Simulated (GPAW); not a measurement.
A run of GPAW 26.7.0 is set up as follows.

run.py

```python
from ase import Atoms
from ase.eos import EquationOfState
from ase.io import Trajectory
from ase.units import GPa
from gpaw import GPAW, PW

atoms = Atoms(['Zr', 'Zr', 'Zr', 'S', 'S'],
              cell=[[2.9025379727, 1.6757810799, 3.4877732718],
                    [-2.9025379727, 1.6757810799, 3.4877732718],
                    [0.0, -3.3515621597, 3.4877732718]],
              scaled_positions=[[0.838727, 0.5, 0.161273],
                                [0.5, 0.161273, 0.838727],
                                [0.161273, 0.838727, 0.5],
                                [0.665023, 0.665023, 0.665023],
                                [0.334977, 0.334977, 0.334977]],
              pbc=True)

traj = Trajectory('eos.traj', 'w')
volumes, energies = [], []
for x in [0.94, 0.96, 0.98, 1.0, 1.02, 1.04, 1.06]:
    a = atoms.copy()
    a.set_cell(atoms.cell * x**(1 / 3), scale_atoms=True)
    calc = GPAW(mode=PW(600),
                xc='LDA',
                kpts={'size': (4, 4, 4), 'gamma': True},
                occupations={'name': 'fermi-dirac', 'width': 0.05},
                nbands=44,
                convergence={'density': 1e-05, 'energy': 1e-05},
                maxiter=150,
                txt=f'eos-{x:.2f}.txt')
    a.calc = calc
    energies.append(a.get_potential_energy(force_consistent=True))
    volumes.append(a.get_volume())
    p = -a.get_stress()[:3].mean() / GPa
    calc.write(f'eos-{x:.2f}.gpw')
    traj.write(a)
    print(f'{x:.2f} {volumes[-1]:10.4f} A^3 {energies[-1]:14.6f} eV {p:9.3f} GPa', flush=True)

v0, e0, B = EquationOfState(volumes, energies, eos='birchmurnaghan').fit()
print(f'V0 = {v0:.4f} A^3, E0 = {e0:.6f} eV, B0 = {B / GPa:.2f} GPa')
```

Potentials or basis: the program's PAW data sets (release 1.2.1) made for this functional, pw.

The run is started by

```sh
$ OMP_NUM_THREADS=1 python run.py
```

(1) Predict the bulk modulus at fixed shape and positions.

(2) What does it give for the equilibrium volume?

Answers

(1) 139 GPa (rough).

(2) 19.05 Å³/atom (rough: see the caveat).

Caveat: the minimum lies near or beyond the end of the volumes run; the cell was scaled at fixed shape and fractional positions, which overstates the stiffness of a crystal with free parameters, most of all of layers and chains.

Time and hardware: the LDA equation of state behind this (5 atoms in its input) took 6.2 min on one thread of Intel Xeon Platinum 8175M (Skylake/Cascade Lake). The host was shared with other jobs, which can slow a run.
